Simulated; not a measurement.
# HBr₂ (doublet): one geometry, many settings at distance Br1–H2 along a hydrogen transfer = 1.822 Å

Aim: run HBr₂ (doublet) at one geometry under a spread of methods and options, and see what each costs and gives.

Program: an electronic-structure code, Gaussian basis. Level of theory: the settings change from run to run. These are calculated values, not measurements.

18 further runs of the same task are left out: 18 that didn't finish.

### Step 1. What is computed

The geometry derives from fragments relaxed apart (PBE0/def2-TZVP) and kept rigid, so it is no stationary point. A hydrogen atom is moved between rigid fragments. No spin-orbit coupling is included. The filled d shell of Br may be among the frozen orbitals whatever the setting's name suggests; the logs give the count.

3 atoms, charge 0, spin multiplicity 2.

Atoms are counted from 1 here; the program's logs count them from 0.

Bond lengths: H2–Br3 1.597 Å.

### Step 2. NEVPT2(5,3)/cc-pVDZ

File in.yaml:

```yaml
crystal:
  periodic: [false, false, false]
  atoms:
    - {symbol: Br, position_ang: [0.000000, 0.000000, -1.747000]}
    - {symbol: H, position_ang: [0.000000, 0.000000, 0.075000]}
    - {symbol: Br, position_ang: [0.000000, 0.000000, 1.672000]}
basis:
  gaussian: {orbitals: cc-pVDZ}
magnetization: {spin_polarized: false, initial_magnetization: 1}
correlation: {method: sc_nevpt2, electrons: valence, active_space: {window: {electrons: 5, orbitals: 3}, states: [{multiplicity: 2, weights: [0.5, 1, 1]}], root: 1}}
```

On the command line:

```bash
$ dft run in.yaml --threads 1 --pin off --events-out ev --progress --plain --max-ram 2393MiB
```

The program printed:

```text
Functional definition: HF
  name "HF"
  cite "Fock, Z. Phys. 61, 126 (1930) doi:10.1007/BF01340294"
  parent pbe
  exchange = exact_x
  correlation = 0
1102 factors; integrals over basis functions are off by at most 2.5e-7 eV
mean field evaluation 1: about -140010.1013 eV, gradient 9.9e0 eV
mean field evaluation 2: about -140010.1027 eV, gradient 9.9e0 eV
mean field evaluation 4: about -140010.6973 eV, gradient 1.4e0 eV
mean field evaluation 8: about -140010.7496 eV, gradient 5.4e-3 eV
mean field evaluation 16: about -140010.7281 eV, gradient 2.6e-1 eV
mean field evaluation 32: about -140010.7231 eV, gradient 5.5e-2 eV
mean field -140010.74962573 eV, -5145.3001460509 hartree, gradient 8.1e-6 eV, S^2 0.750000; 7 other end points of the search recorded, 0 dependent functions left out
reference -140010.74962573 eV, -5145.3001460509 hartree; 36, 35 occupied and 23, 24 virtual orbitals, 1102 factors
state -140009.98704337 eV, -5145.2721216660 hartree
state -140009.74745196 eV, -5145.2633168442 hartree
state -140009.74745196 eV, -5145.2633168442 hartree
state -140009.98704337 eV, -5145.2721216660 hartree; corrected -140017.64321499 eV, -5145.5534807836 hartree
state -140009.74745196 eV, -5145.2633168442 hartree; corrected -140016.77301696 eV, -5145.5215015957 hartree
state -140009.74745196 eV, -5145.2633168442 hartree; corrected -140016.77301696 eV, -5145.5215015957 hartree
Total energy: -140016.77301696 eV, -5145.5215015957 hartree
```

Wall time 15 s (1 thread of Arm Neoverse V1, shared host).

From the report: 1 determinant; active occupations (of the averaged states) 1.80, 1.60, 1.60.

### Step 3. CASSCF(3,2)/cc-pVDZ

in.yaml, as its differences from that of step 2:

```diff
@@ -9,2 +9,3 @@
 magnetization: {spin_polarized: false, initial_magnetization: 1}
-correlation: {method: sc_nevpt2, electrons: valence, active_space: {window: {electrons: 5, orbitals: 3}, states: [{multiplicity: 2, weights: [0.5, 1, 1]}], root: 1}}
+correlation: {active_space: {window: {electrons: 3, orbitals: 2}}}
+output: {forces: true}
```

Same command.

The program printed, shortened:

```text
Functional definition: HF
  name "HF"
  cite "Fock, Z. Phys. 61, 126 (1930) doi:10.1007/BF01340294"
  parent pbe
[...]
678 factors; integrals over basis functions are off by at most 1.3e-3 eV
[...]
mean field -140010.74954543 eV, -5145.3001431000 hartree, gradient 2.3e-6 eV, S^2 0.750000; 9 other end points of the search recorded, 0 dependent functions left out
reference -140010.74954543 eV, -5145.3001431000 hartree; 36, 35 occupied and 23, 24 virtual orbitals, 678 factors
state -140010.74954543 eV, -5145.3001431000 hartree
[...]
Total energy: -140010.74954543 eV, -5145.3001431000 hartree
Atom 0 at     0.000000     0.000000    -1.747000 Å, force     0.000000    -0.000000    -0.911498 eV/Å
Atom 1 at     0.000000     0.000000     0.075000 Å, force    -0.000000     0.000000     3.112893 eV/Å
Atom 2 at     0.000000     0.000000     1.672000 Å, force     0.000000    -0.000000    -2.201395 eV/Å
Dipole moment:    -0.000000     0.000000    -0.209665 e Å
```

It took 10 s on 1 thread of Arm Neoverse V1, shared host.

From the report: 2 determinants; active occupations 2.00, 1.00. With so small a space the active step adds no correlation: the energy is the mean field's.

### Step 4. CCSDT on UHF/cc-pVDZ

File in.yaml:

```yaml
crystal:
  periodic: [false, false, false]
  atoms:
    - {symbol: Br, position_ang: [0.000000, 0.000000, -1.747000]}
    - {symbol: H, position_ang: [0.000000, 0.000000, 0.075000]}
    - {symbol: Br, position_ang: [0.000000, 0.000000, 1.672000]}
basis:
  gaussian: {orbitals: cc-pVDZ}
magnetization: {spin_polarized: true, initial_magnetization: 1}
correlation: {method: ccsdt, electrons: outside_noble_gas}
```

Same command.

The program printed, shortened:

```text
Functional definition: HF
  name "HF"
  cite "Fock, Z. Phys. 61, 126 (1930) doi:10.1007/BF01340294"
  parent pbe
[...]
1102 factors; integrals over basis functions are off by at most 2.5e-7 eV
[...]
mean field -140010.98016154 eV, -5145.3086180856 hartree, gradient 1.4e-6 eV, S^2 0.801600; 9 other end points of the search recorded, 0 dependent functions left out
determinant -140010.98016154 eV, -5145.3086180856 hartree, with singles and doubles -140018.02080866 eV, -5145.5673570949 hartree
determinant -140010.82936480 eV, -5145.3030764078 hartree, with singles and doubles -140017.78309294 eV, -5145.5586212033 hartree
determinant -140009.67134399 eV, -5145.2605199280 hartree, with singles and doubles -140017.55844278 eV, -5145.5503654624 hartree
determinant -140009.20611740 eV, -5145.2434231660 hartree, with singles and doubles -140016.78839942 eV, -5145.5220668908 hartree
determinant -140010.98016154 eV, -5145.3086180856 hartree, with singles and doubles -140018.02099416 eV, -5145.5673639119 hartree
determinant -140010.82936480 eV, -5145.3030764078 hartree, with singles and doubles -140017.78549815 eV, -5145.5587095931 hartree
determinant -140009.67134399 eV, -5145.2605199280 hartree, with singles and doubles -140017.67648704 eV, -5145.5547035087 hartree
28 core orbitals not correlated: weight in the atoms' cores, before any rotation towards them, 1.000 or more for the frozen orbitals, at most 0.000 for the correlated occupied ones
reference -140010.98016154 eV, -5145.3086180856 hartree; 8, 7 occupied and 23, 24 virtual orbitals, 1102 factors
second order -6.21828895 eV of doubles, -0.00000000 eV of singles
cycle   1  -6.81860619 eV  change   -6.0e-1 eV  update   6.3e-2
[...]
cycle  14  -7.17707605 eV  change   -1.8e-7 eV  update   1.0e-6
Total energy: -140018.15723759 eV, -5145.5723707658 hartree
```

Wall time 22 s (1 thread of Arm Neoverse V1, shared host).

From the report: ⟨S²⟩ of the determinant 0.802 (pure doublet: 0.75); correlation -7.1771 eV; T1 0.014; largest double amplitude 0.10.

### Step 5. BCCD/cc-pVDZ

in.yaml, as its differences from that of step 4:

```diff
@@ -9,2 +9,3 @@
 magnetization: {spin_polarized: true, initial_magnetization: 1}
-correlation: {method: ccsdt, electrons: outside_noble_gas}
+hamiltonian: {xc: {name: B3LYP}}
+correlation: {method: bccd, electrons: outside_noble_gas}
```

Same command.

The program printed, shortened:

```text
Functional definition: B3LYP
  name "B3LYP"
  cite "Stephens, Devlin, Chabalowski & Frisch, J. Phys. Chem. 98, 11623 (1994) doi:10.1021/j100096a001"
  cite "Becke, Phys. Rev. A 38, 3098 (1988) doi:10.1103/PhysRevA.38.3098"
  cite "Lee, Yang & Parr, Phys. Rev. B 37, 785 (1988) doi:10.1103/PhysRevB.37.785"
  cite "Vosko, Wilk & Nusair, Can. J. Phys. 58, 1200 (1980) doi:10.1139/p80-159"
[...]
678 factors; integrals over basis functions are off by at most 1.3e-3 eV
[...]
mean field -140107.75958141 eV, -5148.8651961665 hartree, gradient 1.4e-8 eV, S^2 0.756184; 13 other end points of the search recorded, 0 dependent functions left out
28 core orbitals not correlated: weight in the atoms' cores, before any rotation towards them, 1.000 or more for the frozen orbitals, at most 0.000 for the correlated occupied ones
reference -140010.45863162 eV, -5145.2894522146 hartree; 8, 7 occupied and 23, 24 virtual orbitals, 678 factors
second order -6.49546424 eV of doubles, -0.20455281 eV of singles
cycle   1  -7.16765728 eV  change   -4.7e-1 eV  update   4.7e-2
[...]
cycle  10  -7.33105680 eV  change    2.4e-6 eV  update   1.3e-5
Total energy: -140017.78968842 eV, -5145.5588635829 hartree
```

Run time: 35 s. Hardware: 1 thread of Arm Neoverse V1, shared host.

From the report: ⟨S²⟩ of the determinant 0.756 (pure doublet: 0.75); correlation -7.3311 eV; largest double amplitude 0.09.

### Step 6. All runs side by side

Where basis and cores are those of an earlier UCCSDT(Q)/cc-pVDZ run (-140018.1703 eV), and the state is the same kind, the miss against it is given.

```csv
level,correlated,functions,energy (eV),from UCCSDT(Q) (meV),time
"NEVPT2(5,3)/cc-pVDZ (excited root 1 of an average)",valence,59,-140016.7730,,15 s
"CASSCF(3,2)/cc-pVDZ",,59,-140010.7495,7420.7,10 s
CCSDT on UHF/cc-pVDZ,outside noble gas,59,-140018.1572,13.0,22 s
BCCD/cc-pVDZ (on B3LYP orbitals),outside noble gas,59,-140017.7897,380.6,35 s
```

### Step 7. Results

| quantity | value |
| --- | --- |
| runs | 4 |
| quickest | CASSCF(3,2)/cc-pVDZ, 10 s |
| slowest | BCCD/cc-pVDZ (on B3LYP orbitals), 35 s |

In words: Total energies in different bases, with other cores or another treatment of relativity can't be set against each other. BCCD/cc-pVDZ (on B3LYP orbitals) took 3 times as long as CASSCF(3,2)/cc-pVDZ; the jobs differ in more than the method. Among the correlated runs with a miss given, it spans +13 to +381 meV. Hartree-Fock, CASSCF and CASCI lack dynamic correlation by design. Cores frozen from Kohn-Sham orbitals shift the total energy.
